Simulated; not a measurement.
# MgZnTe3: one candidate of a structure search, part 2 of 2

Where does this trial cell of MgZnTe3 go when cell and atoms are let free?

DFT PBE, scalar-relativistic, plane waves, PAW.

**4. Relaxation on the finer mesh**

The end of the coarse run is made exact in the group found at a tolerance of 0.06 Å and reduced to its primitive cell.

Contents of input.yaml:

```yaml
crystal:
  lattice:
    - [3.8391767125, 2.2165497084, 3.1800372184]
    - [-3.8391767125, 2.2165497084, 3.1800372184]
    - [0.0, -4.4330994168, 3.1800372184]
  atoms:
    - { symbol: Mg, position: [0.5, 0.5, 0.5] }
    - { symbol: Zn, position: [0.0, 0.0, 0.0] }
    - { symbol: Te, position: [0.1422697167, 0.5, 0.8577302833] }
    - { symbol: Te, position: [0.8577302833, 0.1422697167, 0.5] }
    - { symbol: Te, position: [0.5, 0.8577302833, 0.1422697167] }
basis:
  ecutwfc: 420
kpoints:
  mp_grid: { grid: [6, 6, 6] }
hamiltonian:
  xc: pbe
scf:
  occupations: { method: gaussian, width: 0.1 }
output:
  forces: true
  stress: true
  eigenvalues: true
  write_density: true
  write_potential: true
  elf: true
  volumetric_format: npy
relax:
  adjacent_minimum: "off"
  f_tol: 0.01
  max_steps: 80
  cell: { stress_tol: 0.05 }
```

The run is started by

```console
> dft run input.yaml --threads 1 --pin off --max-ram 2560MiB --backend cpu --events-out ev --progress --plain --runs-dir out
```

The program printed:

```text
Warning: RAYON_NUM_THREADS=1 ignored (pool sized by the plan → 1); use --threads N
[... 10 set-up lines as earlier in the session ...]
Crystal: 5 atoms, lattice volume = 162.367 Å³
Basis set: ecut = 420 eV, 3173 PW (Γ), exchange–correlation on 80×80×80 points (8 copies of the dense FFT grid, shifted against one another)
Bands: 42, of which v1, the nominal top of the filled ones, is band 35 counted from 1 (34 counted from 0)
[... 1 set-up line as earlier in the session ...]
Space group: R32 (ITA 155), of the structure as read, at distance tolerance 5.5e-5 Å
k-points: 32 of 216 (time reversal used)
[... 10 set-up lines as earlier in the session ...]
SCF iter   1: F=—  HF=-26183.791750 eV  |F-HF|=—  |Δ(HF+E_count)|=         —  Δρ=1.72e-3  dr2=7.99e-3  ethr=1.77e-3  ⟨swp⟩=9.8  Hψ=6051  notcnv=0
preconditioner: auto → LDOS  [metal: Δε(μ)=0.085 eV  Ē_g=8.760 eV  σ=0.100 eV  W_gap=0.44  n_scr=32 (ndim 8)  ℏωp=16.5 eV  f_vac=0.078  D(μ)=1.44/eV (n_scr^D=6)  β→1.0]
SCF iter   2: F=—  HF=-26183.792194 eV  |F-HF|=—  |Δ(HF+E_count)|=   4.44e-4  Δρ=1.53e-3  dr2=5.55e-3  ethr=1.14e-5  ⟨swp⟩=2.8  Hψ=2913  notcnv=0  defer=30
SCF iter   3: F=—  HF=-26183.790335 eV  |F-HF|=—  |Δ(HF+E_count)|=   1.86e-3  Δρ=6.09e-4  dr2=4.47e-4  ethr=7.93e-6  ⟨swp⟩=2.2  Hψ=2231  notcnv=0  defer=30
SCF iter   4: F=—  HF=-26183.790196 eV  |F-HF|=—  |Δ(HF+E_count)|=   1.39e-4  Δρ=1.58e-4  dr2=2.95e-5  ethr=6.39e-7  ⟨swp⟩=2.0  Hψ=1700  notcnv=0  defer=30
SCF iter   5: F=—  HF=-26183.790186 eV  |F-HF|=—  |Δ(HF+E_count)|=   9.67e-6  Δρ=4.73e-5  dr2=3.01e-6  ethr=4.22e-8  ⟨swp⟩=2.0  Hψ=2279  notcnv=0  defer=30
SCF iter   6: F=—  HF=-26183.790189 eV  |F-HF|=—  |Δ(HF+E_count)|=   2.24e-6  Δρ=1.24e-5  dr2=2.08e-7  ethr=4.30e-9  ⟨swp⟩=2.0  Hψ=2269  notcnv=0  defer=30
SCF iter   7: F=-26183.790189 eV  HF=-26183.790189 eV  |F-HF|=1.24e-8  |Δ(HF+E_count)|=   3.75e-7  Δρ=3.08e-6  dr2=1.42e-8  ethr=1.43e-10  ⟨swp⟩=14.8  Hψ=10241  notcnv=0
SCF 1 converged in 7 iterations: F = -26183.790189 eV  dr2 = 1.42e-8
relax step   1: F+E_penalty+E_count = -26183.79018896 eV  Δ(F+E_penalty+E_count) = +0.000e0 eV  max|allowed force component| = 1.513e-1 eV/Å  Δτ_max = 0.0000 Å  P = -0.005 GPa  Ω = 162.367 Å³  (7 SCF iters, dr2 threshold 1.00e-7 eV, accepted)
Crystal: 5 atoms, lattice volume = 161.183 Å³
Basis set: ecut = 420 eV, 3143 PW (Γ), exchange–correlation on 80×80×80 points (8 copies of the dense FFT grid, shifted against one another)
[... 2 set-up lines as earlier in the session ...]
iter 1 solved again at ethr=7.52e-6 eV; its pass at ethr=3.10e-3 eV (dr2=5.26e-3 eV) is discarded
SCF iter   1: F=—  HF=-26183.798489 eV  |F-HF|=—  |Δ(HF+E_count)|=         —  Δρ=1.84e-3  dr2=5.12e-3  ethr=7.52e-6  ⟨swp⟩=2.0  Hψ=6688  notcnv=0
preconditioner: auto → LDOS  [metal: Δε(μ)=0.024 eV  Ē_g=8.740 eV  σ=0.100 eV  W_gap=0.13  n_scr=32 (ndim 8)  ℏωp=16.5 eV  f_vac=0.078  D(μ)=2.01/eV (n_scr^D=6)  β→1.0]
SCF iter   2: F=—  HF=-26183.797915 eV  |F-HF|=—  |Δ(HF+E_count)|=   5.74e-4  Δρ=1.15e-3  dr2=2.06e-3  ethr=7.31e-6  ⟨swp⟩=2.0  Hψ=2339  notcnv=0
SCF iter   3: F=—  HF=-26183.797150 eV  |F-HF|=—  |Δ(HF+E_count)|=   7.64e-4  Δρ=3.40e-4  dr2=2.06e-4  ethr=2.94e-6  ⟨swp⟩=2.0  Hψ=2339  notcnv=0
SCF iter   4: F=—  HF=-26183.797069 eV  |F-HF|=—  |Δ(HF+E_count)|=   8.16e-5  Δρ=1.13e-4  dr2=1.45e-5  ethr=2.94e-7  ⟨swp⟩=2.0  Hψ=2266  notcnv=0
SCF iter   5: F=—  HF=-26183.797063 eV  |F-HF|=—  |Δ(HF+E_count)|=   5.85e-6  Δρ=2.69e-5  dr2=8.31e-7  ethr=2.06e-8  ⟨swp⟩=2.0  Hψ=2324  notcnv=0
SCF iter   6: F=-26183.797063 eV  HF=-26183.797063 eV  |F-HF|=6.75e-8  |Δ(HF+E_count)|=   3.22e-7  Δρ=6.89e-6  dr2=6.15e-8  ethr=7.14e-10  ⟨swp⟩=11.3  Hψ=10813  notcnv=0
SCF 2 converged in 6 iterations: F = -26183.797063 eV  dr2 = 6.15e-8
relax step   2: F+E_penalty+E_count = -26183.79706337 eV  Δ(F+E_penalty+E_count) = -6.874e-3 eV  max|allowed force component| = 7.316e-2 eV/Å  Δτ_max = 0.0474 Å  P = -0.188 GPa  Ω = 161.183 Å³  energy of the carried Pulay correction = +1.972e-4 eV  (6 SCF iters, dr2 threshold 5.00e-7 eV, accepted)
Crystal: 5 atoms, lattice volume = 160.895 Å³
iter 1 solved again at ethr=6.45e-7 eV; its pass at ethr=3.10e-3 eV (dr2=4.52e-4 eV) is discarded
SCF iter   1: F=—  HF=-26183.798774 eV  |F-HF|=—  |Δ(HF+E_count)|=         —  Δρ=4.76e-4  dr2=4.05e-4  ethr=6.45e-7  ⟨swp⟩=2.3  Hψ=6294  notcnv=0
preconditioner: auto → LDOS  [metal: Δε(μ)=0.031 eV  Ē_g=8.744 eV  σ=0.100 eV  W_gap=0.18  n_scr=32 (ndim 8)  ℏωp=16.6 eV  f_vac=0.075  D(μ)=1.91/eV (n_scr^D=6)  β→1.0]
SCF iter   2: F=—  HF=-26183.798694 eV  |F-HF|=—  |Δ(HF+E_count)|=   8.05e-5  Δρ=2.52e-4  dr2=9.07e-5  ethr=5.79e-7  ⟨swp⟩=2.0  Hψ=2345  notcnv=0
SCF iter   3: F=—  HF=-26183.798639 eV  |F-HF|=—  |Δ(HF+E_count)|=   5.49e-5  Δρ=1.00e-4  dr2=1.52e-5  ethr=1.30e-7  ⟨swp⟩=2.0  Hψ=2435  notcnv=0
SCF iter   4: F=—  HF=-26183.798633 eV  |F-HF|=—  |Δ(HF+E_count)|=   5.92e-6  Δρ=2.93e-5  dr2=9.59e-7  ethr=2.17e-8  ⟨swp⟩=2.0  Hψ=2338  notcnv=0
SCF iter   5: F=-26183.798633 eV  HF=-26183.798633 eV  |F-HF|=2.75e-8  |Δ(HF+E_count)|=   3.46e-7  Δρ=7.52e-6  dr2=7.62e-8  ethr=4.78e-10  ⟨swp⟩=12.1  Hψ=11422  notcnv=0
SCF 3 converged in 5 iterations: F = -26183.798633 eV  dr2 = 7.62e-8
  Residual-converged pass: ⟨swp⟩=1.1  Hψ=1474  notcnv=0  max |occ|·‖R‖ = 7.0e-9 eV (tolerance 1.0e-8 eV)  dr2=7.62e-8  dr2_onsite=3.20e-8  max |Δocc| = 3.8e-11
relax step   3: F+E_penalty+E_count = -26183.79863269 eV  Δ(F+E_penalty+E_count) = -1.569e-3 eV  max|allowed force component| = 6.199e-3 eV/Å  Δτ_max = 0.0119 Å  P = -0.015 GPa  Ω = 160.895 Å³  energy of the carried Pulay correction = +2.452e-4 eV  (5 SCF iters, dr2 threshold 3.35e-7 eV, accepted)
[... 1 set-up line as earlier in the session ...]
iter 1 solved again at ethr=5.69e-7 eV; its pass at ethr=3.10e-3 eV (dr2=3.99e-4 eV) is discarded
SCF iter   1: F=—  HF=-26183.798304 eV  |F-HF|=—  |Δ(HF+E_count)|=         —  Δρ=4.80e-5  dr2=1.51e-7  ethr=5.69e-7  ⟨swp⟩=3.1  Hψ=9754  notcnv=0
eigensolver tolerance schedule: the retry pair's looser diagonalisation over-reported the residual by 2639.76 of it (diagonalisation noise at 0.94 of the residual, at the tolerance the schedule requests for it); recorded, not acted on — ethr = c·dr2/N_el stays at c = 1.0e-1
preconditioner: auto → LDOS  [metal: Δε(μ)=0.031 eV  Ē_g=8.747 eV  σ=0.100 eV  W_gap=0.18  n_scr=32 (ndim 8)  ℏωp=16.6 eV  f_vac=0.076  D(μ)=1.92/eV (n_scr^D=6)  β→1.0]
SCF iter   2: F=—  HF=-26183.798400 eV  |F-HF|=—  |Δ(HF+E_count)|=   9.64e-5  Δρ=2.53e-5  dr2=5.95e-7  ethr=2.16e-10  ⟨swp⟩=3.1  Hψ=2949  notcnv=0
SCF iter   3: F=—  HF=-26183.798400 eV  |F-HF|=—  |Δ(HF+E_count)|=   2.86e-7  Δρ=1.25e-5  dr2=1.55e-7  ethr=2.16e-10  ⟨swp⟩=3.0  Hψ=1966  notcnv=0
SCF iter   4: F=—  HF=-26183.798400 eV  |F-HF|=—  |Δ(HF+E_count)|=   7.68e-8  Δρ=3.28e-6  dr2=1.02e-8  ethr=2.16e-10  ⟨swp⟩=2.0  Hψ=1575  notcnv=0
SCF iter   5: F=—  HF=-26183.798400 eV  |F-HF|=—  |Δ(HF+E_count)|=   5.05e-9  Δρ=4.94e-7  dr2=2.29e-10  ethr=1.45e-11  ⟨swp⟩=2.2  Hψ=1816  notcnv=0
SCF iter   6: F=-26183.798400 eV  HF=-26183.798400 eV  |F-HF|=1.46e-11  |Δ(HF+E_count)|=  4.37e-11  Δρ=8.32e-8  dr2=1.00e-11  ethr=1.00e-12  ⟨swp⟩=8.5  Hψ=7694  notcnv=0
SCF 4 converged in 6 iterations: F = -26183.798400 eV  dr2 = 1.00e-11
relax step   4: F+E_penalty+E_count = -26183.79839959 eV  Δ(F+E_penalty+E_count) = +2.331e-4 eV  max|allowed force component| = 6.233e-3 eV/Å  Δτ_max = 0.0000 Å  P = -0.015 GPa  Ω = 160.895 Å³  stress off target by 3.53e-2 GPa  SCF on the basis re-selected at this cell (its energy is not comparable with the rows above)  (6 SCF iters)
basis re-selected at this cell: Δ(F+E_penalty+E_count) = +2.331e-4 eV, ΔP = +0.000 GPa vs the last step (what re-selecting the basis moved, of the pressure what is left beyond the Pulay correction that the steps carried, after the strain that the cell walked since its last selection, with what the two solves' SCF thresholds leave and, on support functions, any second-order correction that the steps lacked; it is no measure of the basis error at this ecutwfc). This SCF's stress stands 3.53e-2 GPa from its target on what of the cell is left free (relax.cell.stress_tol is 5.00e-2 GPa) and its largest allowed force component is 6.23e-3 eV/Å (relax.f_tol is 1.00e-2 eV/Å): within both
SCF converged after 6 iterations
Free energy (F): -26183.798400 eV
Harris-Foulkes:  -26183.798400 eV  (|F-HF|=1.46e-11)
Internal energy: -26183.788796 eV  (E = F + TS)
E sigma→0 (E₀):  -26183.793598 eV
Entropy (-TS):   -0.009603 eV (-1.921 meV/atom)
Fermi energy:    6.708251 eV
--- Per-component energies (eV) ---
  E_band       = -1220.892054
  E_kinetic    = 745.727249
  E_local      = -7975.088060  (includes V_loc(G=0)·N_el)
  E_nonlocal   = -219.436224
  E_hartree    = 4097.844502
  E_xc         = -536.708027
  E_vxc        = -398.555635  (∫ρ·V_xc dr)
  E_paw        = -16109.608616  (= ΣΔE_a)
  E_vpaw       = -1569.227503  (= ΣTr[D̂ρ^β])
  E_aug_tail   = -0.000911  (compensation charges beyond the density's cutoff)
  E_ewald      = -6186.518709
  E_smearing   = -0.009603  (= −TS)
  E_closure    = 0.000000  (closes the sum)
  Σ components = -26183.798400   (vs F -26183.798400, Δ=0.00e0)
--- Forces (eV/Å), atoms counted from 1 ---
  atom   1  Mg     0.00000000     0.00000000    -0.00000000
  atom   2  Zn     0.00000000     0.00000000    -0.00000000
  atom   3  Te     0.00311644     0.00539784    -0.00000000
  atom   4  Te    -0.00623289     0.00000000     0.00000000
  atom   5  Te     0.00311644    -0.00539784    -0.00000000
  max |Σ_I F_I| component: 8.30e-17 eV/Å
--- Stress (GPa, compression-positive) ---
       -0.035276       0.000000      -0.000000
        0.000000      -0.035276       0.000000
       -0.000000       0.000000       0.026560
  P = ⅓ Tr σ = -0.0147 GPa (-0.147 kbar)
--- Band table (eV; the first three rows and the last of 32) ---
  k-point 0: bands = ["-69.8609", "-36.6795", "-36.5846", "-36.5846", "-30.0304", "-29.9883", "-29.9883", "-29.9630", "-29.9606", "-29.9606", "-29.9459", "-29.9359", "-29.9359", "-29.8035", "-29.8035", "-29.8025", "-29.7998", "-29.7998", "-29.7991", "-5.4625", "-3.6382", "-3.6382", "-0.5229", "-0.5229", "-0.4046", "-0.3798", "-0.3798", "2.8402", "3.5029", "3.5029", "3.7549", "4.5010", "4.5010", "5.2304", "5.2304", "6.6012", "8.5873", "8.9837", "10.1536", "10.4807", "10.4807", "11.3979"]
  k-point 1: bands = ["-69.8609", "-36.6795", "-36.5846", "-36.5846", "-30.0287", "-29.9973", "-29.9809", "-29.9632", "-29.9620", "-29.9590", "-29.9452", "-29.9371", "-29.9354", "-29.8036", "-29.8034", "-29.8026", "-29.8001", "-29.7996", "-29.7991", "-5.3815", "-3.9881", "-3.3469", "-0.5345", "-0.5173", "-0.4113", "-0.4028", "-0.3567", "2.5054", "3.0222", "3.7477", "4.1430", "4.5171", "4.5233", "5.0630", "5.4202", "6.9435", "8.4334", "8.9956", "9.9184", "10.3258", "10.8687", "11.3570"]
  k-point 2: bands = ["-69.8609", "-36.6795", "-36.5846", "-36.5846", "-30.0238", "-30.0071", "-29.9761", "-29.9636", "-29.9631", "-29.9578", "-29.9434", "-29.9389", "-29.9352", "-29.8036", "-29.8032", "-29.8028", "-29.8002", "-29.7995", "-29.7991", "-5.1527", "-4.3804", "-3.1365", "-0.5460", "-0.5098", "-0.4435", "-0.4079", "-0.3444", "2.0588", "2.8823", "3.7074", "3.8800", "4.2541", "4.9130", "5.4580", "6.0559", "6.9011", "8.1767", "9.2171", "9.9089", "10.3962", "10.9192", "11.5140"]
  k-point 31: bands = ["-69.8609", "-36.6796", "-36.5846", "-36.5846", "-30.0159", "-30.0159", "-29.9751", "-29.9634", "-29.9634", "-29.9573", "-29.9411", "-29.9411", "-29.9356", "-29.8033", "-29.8029", "-29.8029", "-29.8002", "-29.7995", "-29.7995", "-4.4944", "-4.4944", "-3.4516", "-0.5131", "-0.5131", "-0.4685", "-0.4126", "-0.4126", "0.5630", "2.7422", "2.8489", "3.2784", "3.2784", "6.6883", "6.6883", "7.1455", "7.1455", "10.0639", "10.0909", "11.5037", "11.6876", "12.2409", "12.2409"]
--- Relaxed structure (3 steps of the walk, 3 accepted, 1 SCFs on fresh bases) ---
  F+E_penalty+E_count = -26183.79839959 eV   max|allowed force component| = 6.233e-3 eV/Å   (the final SCF, on the basis selected at the relaxed cell)
  cell:  # Å, volume = 160.8952 Å³
    - [3.8172128903935008, 2.2038688898227967, 3.1875697672708925]
    - [-3.8172128903935008, 2.2038688898227967, 3.1875697672708925]
    - [-7.890247484125583e-19, -4.407737779645593, 3.1875697672708925]
  atoms:
    - { symbol: Mg, position: [0.5000000000000001, 0.5000000000000001, 0.5000000000000001] }
    - { symbol: Zn, position: [-3.0996576159110624e-34, -9.78834840779858e-34, -7.602518240621551e-34] }
    - { symbol: Te, position: [0.13765220377404563, 0.5000000000000001, 0.8623477962259546] }
    - { symbol: Te, position: [0.8623477962259547, 0.13765220377404558, 0.5000000000000001] }
    - { symbol: Te, position: [0.5000000000000001, 0.8623477962259547, 0.13765220377404552] }
```

It took 3.6 min on 1 thread of Intel Xeon at 2.50GHz (Skylake/Cascade Lake), shared host; peak memory 0.52 GiB.

Step by step:

| step | energy from step 1 (eV/cell) | largest force component (eV/Å) | pressure (GPa) | volume (Å³) |
| --- | --- | --- | --- | --- |
| 1 | 0.0000 | 0.1513 | -0.01 | 162.37 |
| 2 | -0.0069 | 0.0732 | -0.19 | 161.18 |
| 3 | -0.0084 | 0.0062 | -0.01 | 160.90 |
| 4 | -0.0082 | 0.0062 | -0.01 | 160.90 |

Step 1 is the start. Step 4 repeats the geometry before it on a plane-wave basis chosen anew for that cell, so its energy need not be comparable with the rows above.

Lengths and angles in the start's conventional setting:

|  | before | after | change |
| --- | --- | --- | --- |
| a (Å) | 7.678 | 7.634 | -0.6 % |
| b (Å) | 7.678 | 7.634 | -0.6 % |
| c (Å) | 9.540 | 9.563 | +0.2 % |
| volume (Å³/atom) | 32.47 | 32.18 | -0.9 % |
| shortest distance (Å) | 2.747 | 2.766 | +0.7 % |
| space group (0.01 Å) | R32 | R32 | same |

Forces and stress were held to the start's 6 operations: a distortion of lower symmetry was not tested.

The maps below are laid out on this run's own conventional cell (a, b, c = 7.634, 7.634, 9.563 Å).

Density in a lattice plane of the grid's cell (edges 7.63 and 9.56 Å, at 0.000 of the third edge), which holds Mg and Zn and Te.

Ten even steps from ' ' (0.01 e/Å³) to '@' (46.03 e/Å³):
```
..                                      
                                        
            ::::                        
            ::..                        
                                        
                                        
                                        
                                        
..            ....                      
**::        ..--::                    ::
..            ....                      
                                        
                                        
                                        
                                        
            ::..                        
            ::::                        
                                        
..                                      
@@::                                  ::
```
Columns run along the first of these edges and rows up along the second, over one cell in 20 and 20 even steps from the bottom left corner. Atoms in the plane (fractional): Mg at (0.00, 0.50), Zn at (0.00, 0.00), Te at (0.36, 0.50).

ELF in the same plane.

Values, 12 rows by 10 columns:
```
0.16 0.18 0.60 0.40 0.52 0.60 0.04 0.02 0.10 0.16
0.11 0.44 0.56 0.01 0.30 0.71 0.07 0.03 0.08 0.12
0.03 0.32 0.67 0.42 0.46 0.42 0.04 0.02 0.04 0.05
0.04 0.09 0.24 0.36 0.32 0.15 0.02 0.01 0.02 0.04
0.15 0.09 0.71 0.45 0.44 0.65 0.13 0.02 0.08 0.03
0.17 0.13 0.80 0.09 0.01 0.61 0.26 0.03 0.13 0.14
0.15 0.09 0.71 0.45 0.44 0.65 0.13 0.02 0.08 0.03
0.04 0.09 0.24 0.36 0.32 0.15 0.02 0.01 0.02 0.04
0.03 0.32 0.67 0.42 0.46 0.42 0.04 0.02 0.04 0.05
0.11 0.44 0.56 0.01 0.30 0.71 0.07 0.03 0.08 0.12
0.16 0.18 0.60 0.40 0.52 0.60 0.04 0.02 0.10 0.16
0.00 0.15 0.29 0.33 0.31 0.13 0.01 0.01 0.12 0.16
```
Columns run along the first of these edges and rows up along the second, over one cell in 10 and 12 even steps from the bottom left corner. Atoms in the plane (fractional): Mg at (0.00, 0.50), Zn at (0.00, 0.00), Te at (0.36, 0.50).

Both are smooth fields of the valence electrons: close to the nuclei they are not physical.

Maxima of ELF outside the ion cores: 0.85 on the Mg–Te line, 1.3 Å from Mg; 0.75 beside Te, off the lines to its neighbours, 1.3 Å from Te.

**5. Changed: pseudopotentials.kind paw, pseudopotentials.source jth, n_extra_bands 8, ecutwfc left out**

Contents of input.yaml:

```yaml
crystal:
  lattice:
    - [3.8172128904, 2.2038688898, 3.1875697673]
    - [-3.8172128904, 2.2038688898, 3.1875697673]
    - [0.0, -4.4077377796, 3.1875697673]
  atoms:
    - { symbol: Mg, position: [0.5, 0.5, 0.5] }
    - { symbol: Zn, position: [0.0, 0.0, 0.0] }
    - { symbol: Te, position: [0.1376522038, 0.5, 0.8623477962] }
    - { symbol: Te, position: [0.8623477962, 0.1376522038, 0.5] }
    - { symbol: Te, position: [0.5, 0.8623477962, 0.1376522038] }
kpoints:
  mp_grid: { grid: [6, 6, 6] }
hamiltonian:
  xc: pbe
  pseudopotentials: { kind: paw, source: jth }
scf:
  occupations: { method: gaussian, width: 0.1 }
  n_extra_bands: 8
output:
  forces: true
  eigenvalues: true
  stress: true
```

The run is started by

```console
> dft run input.yaml --threads 1 --pin off --max-ram 2560MiB --backend cpu --events-out ev --progress --plain --runs-dir out
```

The program printed (excerpt; [...] marks lines left out):

```text
Warning: <dir> the checks of this Mg dataset prove no rule for summing its radial tables, as where they were carried onto another mesh than they were made on, and Gregory's rule is taken, under which a leading mesh point left out moves its sums only by what lay on the interval it spanned. [...]
Warning: <dir> the checks of this Zn dataset prove no rule for summing its radial tables, as where they were carried onto another mesh than they were made on, and Gregory's rule is taken, under which a leading mesh point left out moves its sums only by what lay on the interval it spanned. [...]
Warning: <dir> the checks of this Te dataset prove no rule for summing its radial tables, as where they were carried onto another mesh than they were made on, and Gregory's rule is taken, under which a leading mesh point left out moves its sums only by what lay on the interval it spanned. [...]
Warning: RAYON_NUM_THREADS=1 ignored (pool sized by the plan → 1); use --threads N
scf.n_extra_bands = 8 over 20 filled bands (N_el = 40.0): the run solves 28 bands
[...]
[... 1 set-up line as earlier in the session ...]
Pseudopotential: Mg, paw, valence charge 10, recommended cutoff 900 eV (normal), Mg.paw
Pseudopotential: Zn, paw, valence charge 12, recommended cutoff 1080 eV (normal), Zn.paw
[...]
Basis set: ecut = 1080 eV, 13019 PW (Γ), exchange–correlation on 144×144×144 points (8 copies of the dense FFT grid, shifted against one another)
Bands: 28, of which v1, the nominal top of the filled ones, is band 20 counted from 1 (19 counted from 0)
[... 1 set-up line as earlier in the session ...]
Space group: R32 (ITA 155), of the structure as read, at distance tolerance 5.4e-5 Å
k-points: 32 of 216 (time reversal used)
[...]
SCF iter   1: F=—  HF=-20042.948204 eV  |F-HF|=—  |Δ(HF+E_count)|=         —  Δρ=2.07e-2  dr2=8.57e-1  ethr=3.10e-3  ⟨swp⟩=14.9  Hψ=7956  notcnv=0  defer=3
[...]
SCF iter   9: F=-20042.778670 eV  HF=-20042.778669 eV  |F-HF|=9.52e-8  |Δ(HF+E_count)|=   9.89e-7  Δρ=5.28e-6  dr2=8.91e-8  ethr=2.50e-10  ⟨swp⟩=19.8  Hψ=8015  notcnv=0
[...]
SCF converged after 9 iterations
Free energy (F): -20042.778670 eV
[...]
E sigma→0 (E₀):  -20042.773732 eV
Entropy (-TS):   -0.009876 eV (-1.975 meV/atom)
Fermi energy:    5.237040 eV
[...]
--- Forces (eV/Å), atoms counted from 1 ---
  atom   1  Mg    -0.00000000     0.00000000     0.00000000
  atom   2  Zn    -0.00000000     0.00000000     0.00000000
  atom   3  Te     0.00298810     0.00517554     0.00000000
  atom   4  Te    -0.00597620     0.00000000     0.00000000
  atom   5  Te     0.00298810    -0.00517554    -0.00000000
[...]
--- Stress (GPa, compression-positive) ---
       -0.048841       0.000000       0.000000
        0.000000      -0.048841       0.000000
        0.000000      -0.000000      -0.033047
  P = ⅓ Tr σ = -0.0436 GPa (-0.436 kbar)
--- Band table (eV; the first three rows and the last of 32) ---
[... band rows left out ...]
[...]
```

Wall time 2.3 min (1 thread of Intel Xeon at 2.50GHz (Skylake/Cascade Lake), shared host); peak memory 0.98 GiB.

```
    run     ending   energy change  pressure (GPa)  gap (eV)  force (eV/Å)  cycles     time
 step 4  converged               -             0.0      0.00          0.01       -  3.6 min
variant  converged  not comparable             0.0      0.00          0.01       9  2.3 min
```

After a change of potentials the difference of the totals has no physical meaning; pressure, gap, moments and forces, where computed, barely move.

**6. Summary of results**

The summary covers parts 1 to 2. Changes of volume or cell count from the first structure of part 1.

| quantity | value |
| --- | --- |
| symmetry at the end (tolerance 0.05 Å) | space group R32 (No. 155) |
| conventional cell | a = 7.634 Å, b = 7.634 Å, c = 9.563 Å, α = 90.00°, β = 90.00°, γ = 120.00° |
| volume | 32.18 Å³/atom |
| energy over the elements | -0.22 eV/atom |
| gap on the mesh | none (metal) |

What this shows: The space group R32 (No. 155) is kept, and the volume per atom grows by 24.0 % from the first guess. It lies below the elements, which doesn't yet make it stable: competing phases were not computed in this session. No finished test with a distortion of lower symmetry is shown, so the end may be a saddle point. The runs treat Te without spin-orbit coupling.
